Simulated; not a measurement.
# Mg: energies, forces and stress near the listed structure, part 2 of 2

Aim: see how energy, forces, stress and gap of Mg answer to further strains and shifts, swapped elements, distortions that keep the symmetry, other functionals. Nothing is relaxed unless a step says so.

DFT PBE, scalar-relativistic, plane waves, PAW. Earlier steps stand in the parts before.

## (7) Another functional, on a distorted cell: PBEsol

The change: strain xx, yy, zz, yz, xz, xy = +4.2, +4.2, +4.2, +0.0, +0.0, +0.0 %.

input.yaml

```yaml
crystal:
  lattice:
    - [3.1790529551, 0.0, 0.0]
    - [-1.5895264776, 2.7531406191, 0.0]
    - [0.0, 0.0, 3.1733601638]
  atoms:
    - { symbol: Mg, position: [0.0, 0.0, 0.0] }
basis:
  ecutwfc: 420
kpoints:
  mp_grid: { grid: [15, 15, 14] }
hamiltonian:
  xc: pbesol
scf:
  occupations: { method: gaussian, width: 0.1 }
output:
  forces: true
  stress: true
  eigenvalues: true
  populations: true
```

Started as:

```console
> dft run input.yaml --threads 1 --pin off --max-ram 1331MiB --backend cpu --events-out ev --progress --plain --runs-dir out
```

Log, cut to the lines that bear on the results:

```text
Warning: RAYON_NUM_THREADS=1 ignored (pool sized by the plan → 1); use --threads N
[...]
Pseudopotentials: kind: paw
Pseudopotential: Mg, paw, valence charge 10, recommended cutoff 420 eV (normal), Mg.paw
Functional definition: PBEsol
[...]
Crystal: 1 atoms, lattice volume = 27.774 Å³
Basis set: ecut = 420 eV, 551 PW (Γ), exchange–correlation on 48×48×48 points (8 copies of the dense FFT grid, shifted against one another)
Bands: 9, of which v1, the nominal top of the filled ones, is band 5 counted from 1 (4 counted from 0)
Symmetry: 24 space group operations
Space group: P6/mmm (ITA 191), of the structure as read, at distance tolerance 3.0e-5 Å
k-points: 216 of 3150
[...]
SCF iter   1: F=—  HF=-1911.794938 eV  |F-HF|=—  |Δ(HF+E_count)|=         —  Δρ=1.56e-3  dr2=2.74e-4  ethr=1.77e-3  ⟨swp⟩=5.6  Hψ=13635  notcnv=0
[...]
SCF iter   6: F=-1911.794609 eV  HF=-1911.794609 eV  |F-HF|=4.32e-9  |Δ(HF+E_count)|=   1.53e-7  Δρ=4.57e-6  dr2=2.69e-9  ethr=1.00e-9  ⟨swp⟩=5.1  Hψ=8820  notcnv=0
[...]
SCF converged after 6 iterations
Free energy (F): -1911.794609 eV
[...]
E sigma→0 (E₀):  -1911.793764 eV
Entropy (-TS):   -0.001690 eV (-1.690 meV/atom)
Fermi energy:    4.141388 eV
[...]
--- Forces (eV/Å), atoms counted from 1 ---
  atom   1  Mg     0.00000000    -0.00000000     0.00000000
[...]
--- Stress (GPa, compression-positive) ---
       -2.595847      -0.000000       0.000000
       -0.000000      -2.595847       0.000000
        0.000000       0.000000      -2.073947
  P = ⅓ Tr σ = -2.4219 GPa (-24.219 kbar)
--- Band table (eV; the first three rows and the last of 216) ---
  k-point 0: bands = ["-71.7618", "-38.7105", "-38.6836", "-38.6836", "-2.0149", "11.7211", "12.1098", "15.9432", "15.9432"]
[...]
--- Löwdin populations: 1 site ---
  site symbol       q [e]
     0     Mg      9.5123
  spilling = 0.048768 (of n_electrons = 10.000000)
```

It took 7.1 s on 1 thread of an x86-64 CPU, shared host; peak memory 0.34 GiB.

Per atom:

```
atom  Löwdin electrons
 Mg1              9.51
```

The Löwdin counts miss 0.49 of the 10 electrons, which the atomic orbitals do not span, so they are no charges.

## (8) A distortion that keeps the symmetry

What differs from the listed cell: strain xx, yy, zz, yz, xz, xy = +1.9, +1.9, -1.1, +0.0, +0.0, +0.0 %.

input.yaml

```yaml
crystal:
  lattice:
    - [3.1090180717, 0.0, 0.0]
    - [-1.5545090359, 2.6924886309, 0.0]
    - [0.0, 0.0, 3.0121055661]
  atoms:
    - { symbol: Mg, position: [0.0, 0.0, 0.0] }
basis:
  ecutwfc: 420
kpoints:
  mp_grid: { grid: [15, 15, 14] }
hamiltonian:
  xc: pbe
scf:
  occupations: { method: gaussian, width: 0.1 }
output:
  forces: true
  stress: true
  eigenvalues: true
```

Started as:

```console
> dft run input.yaml --threads 1 --pin off --max-ram 1331MiB --backend cpu --events-out ev --progress --plain --runs-dir out
```

Log, cut to the lines that bear on the results:

```text
Warning: RAYON_NUM_THREADS=1 ignored (pool sized by the plan → 1); use --threads N
[...]
[... 3 set-up lines as earlier in the session ...]
[...]
Crystal: 1 atoms, lattice volume = 25.214 Å³
Basis set: ecut = 420 eV, 515 PW (Γ), exchange–correlation on 48×48×48 points (8 copies of the dense FFT grid, shifted against one another)
Bands: 9, of which v1, the nominal top of the filled ones, is band 5 counted from 1 (4 counted from 0)
[... 2 set-up lines as earlier in the session ...]
k-points: 216 of 3150
[...]
SCF iter   1: F=—  HF=-1923.573881 eV  |F-HF|=—  |Δ(HF+E_count)|=         —  Δρ=7.55e-4  dr2=1.76e-4  ethr=1.77e-3  ⟨swp⟩=5.8  Hψ=13878  notcnv=0
[...]
SCF iter   6: F=-1923.573975 eV  HF=-1923.573975 eV  |F-HF|=1.37e-9  |Δ(HF+E_count)|=   1.68e-8  Δρ=2.89e-6  dr2=1.01e-9  ethr=2.66e-10  ⟨swp⟩=2.1  Hψ=6284  notcnv=0
[...]
SCF converged after 6 iterations
Free energy (F): -1923.573975 eV
[...]
E sigma→0 (E₀):  -1923.573011 eV
Entropy (-TS):   -0.001930 eV (-1.930 meV/atom)
Fermi energy:    4.902549 eV
[...]
--- Forces (eV/Å), atoms counted from 1 ---
  atom   1  Mg     0.00000000     0.00000000     0.00000000
[...]
--- Stress (GPa, compression-positive) ---
       -0.396108      -0.000000       0.000000
       -0.000000      -0.396108      -0.000000
        0.000000      -0.000000       1.717819
  P = ⅓ Tr σ = 0.3085 GPa (3.085 kbar)
--- Band table (eV; the first three rows and the last of 216) ---
  k-point 0: bands = ["-71.2509", "-38.0062", "-37.9816", "-37.9816", "-1.6494", "13.1201", "14.0923", "16.9710", "16.9710"]
[...]
```

Wall time 5.3 s (1 thread of an x86-64 CPU, shared host); peak memory 0.33 GiB.

## (9) Substitution of an element, cell strained: Mg → Hg, first probe

Against the listed cell: Hg takes all sites of Mg, and lengths are scaled by 0.962 as a first guess of the size; strain xx, yy, zz, yz, xz, xy = -0.2, -0.2, -0.2, +0.0, +0.0, +0.0 %.

input.yaml

```yaml
crystal:
  lattice:
    - [2.926674135, 0.0, 0.0]
    - [-1.4633370675, 2.5345741495, 0.0]
    - [0.0, 0.0, 2.9214332833]
  atoms:
    - { symbol: Hg, position: [0.0, 0.0, 0.0] }
basis:
  ecutwfc: 420
kpoints:
  mp_grid: { grid: [9, 9, 6] }
hamiltonian:
  xc: pbe
scf:
  occupations: { method: gaussian, width: 0.1 }
output:
  forces: true
  stress: true
  eigenvalues: true
```

Started as:

```console
> dft run input.yaml --threads 1 --pin off --max-ram 1331MiB --backend cpu --events-out ev --progress --plain --runs-dir out
```

Log, cut to the lines that bear on the results:

```text
[...]
SCF converged after 6 iterations
Free energy (F): -13813.254045 eV
[...]
E sigma→0 (E₀):  -13813.253162 eV
Entropy (-TS):   -0.001765 eV (-1.765 meV/atom)
Fermi energy:    16.855941 eV
[...]
--- Forces (eV/Å), atoms counted from 1 ---
  atom   1  Hg    -0.00000000     0.00000000     0.00000000
[...]
--- Stress (GPa, compression-positive) ---
       15.884810      -0.000000       0.000000
        0.000000      15.884810      -0.000000
        0.000000      -0.000000      11.298146
  P = ⅓ Tr σ = 14.3559 GPa (143.559 kbar)
--- Band table (eV; the first three rows and the last of 48) ---
  k-point 0: bands = ["-98.4517", "-46.8665", "-46.8552", "-46.8552", "6.7150", "7.9601", "9.1657", "9.1657", "10.7154", "10.7154", "26.0343", "30.2090", "31.7223", "32.1349"]
[...]
```

Run time: 2.1 s. Hardware: 1 thread of an x86-64 CPU, shared host; peak memory 0.29 GiB.

## (10) Substitution of an element, cell strained: Mg → Hg

input.yaml, as its differences from that of step 9:

```diff
@@ -10,3 +10,3 @@
 kpoints:
-  mp_grid: { grid: [9, 9, 6] }
+  mp_grid: { grid: [18, 18, 14] }
 hamiltonian:
```

Started as:

```console
> dft run input.yaml --threads 1 --pin off --max-ram 1331MiB --backend cpu --events-out ev --progress --plain --runs-dir out
```

Log, cut to the lines that bear on the results:

```text
Warning: RAYON_NUM_THREADS=1 ignored (pool sized by the plan → 1); use --threads N
[...]
[... 1 set-up line as earlier in the session ...]
Pseudopotential: Hg, paw, valence charge 20, recommended cutoff 420 eV (normal), Hg.paw
[... 1 set-up line as earlier in the session ...]
[...]
Crystal: 1 atoms, lattice volume = 21.671 Å³
Basis set: ecut = 420 eV, 405 PW (Γ), exchange–correlation on 40×40×40 points (8 copies of the dense FFT grid, shifted against one another)
Bands: 14, of which v1, the nominal top of the filled ones, is band 10 counted from 1 (9 counted from 0)
[... 2 set-up lines as earlier in the session ...]
k-points: 296 of 4536
[...]
SCF iter   1: F=—  HF=-13813.240666 eV  |F-HF|=—  |Δ(HF+E_count)|=         —  Δρ=3.28e-3  dr2=2.55e-3  ethr=1.77e-3  ⟨swp⟩=4.9  Hψ=21076  notcnv=0
[...]
SCF iter   6: F=-13813.240563 eV  HF=-13813.240563 eV  |F-HF|=5.09e-11  |Δ(HF+E_count)|=   5.85e-9  Δρ=7.49e-7  dr2=1.01e-10  ethr=2.59e-11  ⟨swp⟩=2.1  Hψ=12936  notcnv=0
the search or the solves at the SCF's close seem to have found levels that the self-consistency loop had missed (the run counts 1). By its estimate they hold under 1e-12 electrons; where the run keeps them, the occupations were computed again with them
[...]
SCF converged after 6 iterations
Free energy (F): -13813.240563 eV
[...]
E sigma→0 (E₀):  -13813.239952 eV
Entropy (-TS):   -0.001223 eV (-1.223 meV/atom)
Fermi energy:    16.804669 eV
[...]
--- Forces (eV/Å), atoms counted from 1 ---
  atom   1  Hg    -0.00000000     0.00000000     0.00000000
[...]
--- Stress (GPa, compression-positive) ---
       15.783454      -0.000000       0.000000
       -0.000000      15.783454      -0.000000
        0.000000      -0.000000      10.538404
  P = ⅓ Tr σ = 14.0351 GPa (140.351 kbar)
--- Band table (eV; the first three rows and the last of 296) ---
  k-point 0: bands = ["-98.4644", "-46.8740", "-46.8699", "-46.8699", "6.7091", "7.9568", "9.1516", "9.1516", "10.7075", "10.7075", "26.0332", "30.2025", "31.7175", "32.1346"]
[...]
```

Run time: 11 s. Hardware: 1 thread of an x86-64 CPU, shared host; peak memory 0.37 GiB.

## (11) All points side by side

What follows sums up all 2 parts.

```
step                                                case  energy (meV/atom)  pressure (GPa)  largest force (eV/Å)  gap on the mesh (eV)
   2                 functional and cell changed: r2SCAN                n/a             2.4                  0.00                  0.00
   3                     a change within the space group               +0.0             5.6                  0.00                  0.00
   4                a distortion that keeps the symmetry              -43.4             2.6                  0.00                  0.00
   5                     a change within the space group             -39.8*             5.3                  0.00                  0.00
   6                a distortion that keeps the symmetry              -58.6             2.8                  0.00                  0.00
   7     another functional, on a distorted cell: PBEsol                n/a            -2.4                  0.00                  0.00
   8                a distortion that keeps the symmetry              -87.3             0.3                  0.00                  0.00
  10  substitution of an element, cell strained: Mg → Hg                n/a            14.0                  0.00                  0.00
```

Energies are counted from step 3, with the smearing taken to zero; a star marks another k mesh, which can shift energies by itself, so starred rows don't rank against the others. Other atoms or functionals have another zero of energy (n/a). A gap of 0.00 means none on the mesh at this level.

**Reading.** The distorted cells of the listed formula and level show no gap on the mesh. Spin-orbit coupling is left out for Hg.
